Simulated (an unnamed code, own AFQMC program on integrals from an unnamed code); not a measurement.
**WC (singlet): quantum Monte Carlo beside coupled cluster at distance W1–C2 = 5.873 Å, def2-SVP**

How near does AFQMC come to the top of the ladder for WC (singlet)?

Program: unnamed code, Gaussian basis, and an in-house AFQMC program on its integrals; all values are calculated. Level of theory: def2-SVP, frozen cores. These are calculated values, not measurements.

To be run: PBE (unrestricted); PBE0 (unrestricted); B3LYP (unrestricted); CCSD(T) on RHF; CCSDT(Q) on RHF; Phaseless AFQMC, CISD trial on RHF; UHF.

31 further runs of the same task are left out: 3 for a known fault of the program, 22 that didn't finish, 6 set aside as unsound or not needed. Runs told in other sessions of the task aren't counted.

## (1) What is computed

The geometry derives from a PBE0/def2-TZVP stationary point (not a proven minimum). One bond is set to the value named and the two fragments are kept rigid. No spin-orbit coupling is included. Elements past krypton take def2 core potentials.

2 atoms, charge 0, spin multiplicity 1.

Atoms are counted from 1 here; the program's logs count them from 0.

No contacts short enough for the rule that draws bonds.

As a file:

```csv
atom,x (Å),y (Å),z (Å)
W1,0.0000,0.0000,0.0000
C2,0.0000,0.0000,5.8730
```

## (2) PBE (unrestricted)

in.yaml

```yaml
crystal:
  periodic: [false, false, false]
  atoms:
    - {symbol: W, position_ang: [0.000000, 0.000000, 0.000000]}
    - {symbol: C, position_ang: [0.000000, 0.000000, 5.873000]}
basis:
  gaussian: {orbitals: def2-SVP}
magnetization: {spin_polarized: true, initial_magnetization: 0}
hamiltonian: {xc: {name: PBE}}
output: {orbitals: {seedname: orbitals}}
```

Launch:

```console
$ dft run in.yaml --threads 1 --pin off --events-out ev --progress --plain --max-ram 1382MiB
```

Standard output (excerpt; [...] marks lines left out):

```text
Functional definition: PBE
  name "PBE"
  cite "Perdew, Burke & Ernzerhof, Phys. Rev. Lett. 77, 3865 (1996) doi:10.1103/PhysRevLett.77.3865"
  parent pbe
[...]
465 factors; their error is unknown
[...]
mean field -2848.14194569 eV, -104.6672859642 hartree, gradient 1.4e-6 eV, S^2 3.591263; 24 other end points of the search recorded, 0 dependent functions left out
reference -2848.14198004 eV, -104.6672872265 hartree; 10, 10 occupied and 36, 36 virtual orbitals, 465 factors
Total energy: -2848.14198004 eV, -104.6672872265 hartree
```

It took 1.7 min on 1 thread of Intel Xeon Platinum 8488C (Sapphire Rapids), shared host.

From the report: ⟨S²⟩ of the determinant 3.591 (pure singlet: 0.00). The determinant of PBE (⟨S²⟩ 3.59) is far from a pure spin state, so its energy mixes those of several spin states; that is harmless only where they are near-degenerate.

## (3) PBE0 (unrestricted)

in.yaml, as its differences from that of step 2:

```diff
@@ -8,3 +8,3 @@
 magnetization: {spin_polarized: true, initial_magnetization: 0}
-hamiltonian: {xc: {name: PBE}}
+hamiltonian: {xc: {name: PBE0}}
 output: {orbitals: {seedname: orbitals}}
```

Launched as before.

Standard output (excerpt; [...] marks lines left out):

```text
Functional definition: PBE0
  name "PBE0"
  cite "Adamo & Barone, J. Chem. Phys. 110, 6158 (1999) doi:10.1063/1.478522"
  cite "Perdew, Burke & Ernzerhof, Phys. Rev. Lett. 77, 3865 (1996) doi:10.1103/PhysRevLett.77.3865"
  parent pbe
[...]
461 factors; integrals over basis functions are off by at most 3.3e-4 eV
[...]
mean field -2847.16579750 eV, -104.6314131800 hartree, gradient 1.5e-6 eV, S^2 3.528984; 24 other end points of the search recorded, 0 dependent functions left out
reference -2847.16582321 eV, -104.6314141247 hartree; 10, 10 occupied and 36, 36 virtual orbitals, 461 factors
Total energy: -2847.16582321 eV, -104.6314141247 hartree
```

Run time: 3.9 min. Hardware: 1 thread of Intel Xeon Platinum 8488C (Sapphire Rapids), shared host.

From the report: ⟨S²⟩ of the determinant 3.529 (pure singlet: 0.00). The determinant of PBE0 (⟨S²⟩ 3.53) is far from a pure spin state, so its energy mixes those of several spin states; that is harmless only where they are near-degenerate.

## (4) B3LYP (unrestricted)

in.yaml, as its differences from that of step 3:

```diff
@@ -8,3 +8,2 @@
 magnetization: {spin_polarized: true, initial_magnetization: 0}
-hamiltonian: {xc: {name: PBE0}}
-output: {orbitals: {seedname: orbitals}}
+hamiltonian: {xc: {name: B3LYP}}
```

Same command.

Standard output (excerpt; [...] marks lines left out):

```text
Functional definition: B3LYP
  name "B3LYP"
  cite "Stephens, Devlin, Chabalowski & Frisch, J. Phys. Chem. 98, 11623 (1994) doi:10.1021/j100096a001"
  cite "Becke, Phys. Rev. A 38, 3098 (1988) doi:10.1103/PhysRevA.38.3098"
  cite "Lee, Yang & Parr, Phys. Rev. B 37, 785 (1988) doi:10.1103/PhysRevB.37.785"
  cite "Vosko, Wilk & Nusair, Can. J. Phys. 58, 1200 (1980) doi:10.1139/p80-159"
[...]
461 factors; integrals over basis functions are off by at most 3.3e-4 eV
[...]
mean field -2849.68944731 eV, -104.7241555997 hartree, gradient 4.8e-6 eV, S^2 3.386568; 43 other end points of the search recorded, 0 dependent functions left out
reference -2849.68965811 eV, -104.7241633464 hartree; 10, 10 occupied and 36, 36 virtual orbitals, 461 factors
Total energy: -2849.68965811 eV, -104.7241633464 hartree
```

Run time: 4.5 min. Hardware: 1 thread of Intel Xeon Platinum 8488C (Sapphire Rapids), shared host.

From the report: ⟨S²⟩ of the determinant 3.387 (pure singlet: 0.00). The determinant of B3LYP (⟨S²⟩ 3.39) is far from a pure spin state, so its energy mixes those of several spin states; that is harmless only where they are near-degenerate.

## (5) CCSD(T) on RHF

in.yaml, as its differences from that of step 4:

```diff
@@ -7,3 +7,3 @@
   gaussian: {orbitals: def2-SVP}
-magnetization: {spin_polarized: true, initial_magnetization: 0}
-hamiltonian: {xc: {name: B3LYP}}
+magnetization: {spin_polarized: false}
+correlation: {method: ccsd_t, electrons: outside_noble_gas, hamiltonian_folder: ham}
```

Launched as before.

Standard output (excerpt; [...] marks lines left out):

```text
Functional definition: HF
  name "HF"
  cite "Fock, Z. Phys. 61, 126 (1930) doi:10.1007/BF01340294"
  parent pbe
[...]
461 factors; integrals over basis functions are off by at most 3.3e-4 eV
[...]
mean field -2823.12574105 eV, -103.7479574002 hartree, gradient 1.3e-9 eV, S^2 0.000000; 35 other end points of the search recorded, 0 dependent functions left out; unrestricted orbitals would lower it
[...]
determinant -2823.12574105 eV, -103.7479574002 hartree, with singles and doubles -2828.61982848 eV, -103.9498613894 hartree
determinant -2823.12487409 eV, -103.7479255401 hartree, with singles and doubles -2828.61903125 eV, -103.9498320917 hartree
determinant -2823.12226697 eV, -103.7478297301 hartree, with singles and doubles -2828.61661881 eV, -103.9497434361 hartree
determinant -2823.11861733 eV, -103.7476956082 hartree, with singles and doubles -2828.61150081 eV, -103.9495553529 hartree
[...]
determinant -2822.36709022 eV, -103.7200774965 hartree, with singles and doubles -2828.16949956 eV, -103.9333121067 hartree
determinant -2822.36626557 eV, -103.7200471913 hartree, with singles and doubles -2828.16950713 eV, -103.9333123849 hartree
determinant -2822.36492338 eV, -103.7199978667 hartree, with singles and doubles -2828.16874679 eV, -103.9332844427 hartree
[...]
unrestricted determinant -2827.50445593 eV, -103.9088722041 hartree, S^2 3.4827
5 core orbitals not correlated: weight in the atoms' cores, before any rotation towards them, 1.000 or more for the frozen orbitals, at most 0.000 for the correlated occupied ones
reference -2823.12574105 eV, -103.7479574002 hartree; 5, 5 occupied and 36, 36 virtual orbitals, 461 factors
second order -4.02431153 eV of doubles, -0.00000000 eV of singles
cycle   1  -5.58787854 eV  change    1.2e-6 eV  update   8.3e-6
perturbative correction -0.28437017 eV, -0.0104504110 hartree
WARN: in the space of 8 natural orbitals, full CI finds another state of this spin 2.115 eV below this run's state, or below the method's energy where it doesn't find this run's state
Total energy: -2828.99798976 eV, -103.9637585599 hartree
```

It took 28 s on 1 thread of Intel Xeon Platinum 8488C (Sapphire Rapids), shared host.

From the report: correlation -5.8722 eV; T1 0.014; largest double amplitude 0.22. The report marks this result as in doubt.

This run also writes the integrals to the folder ham.

(Part 1 of 2 ends here.)
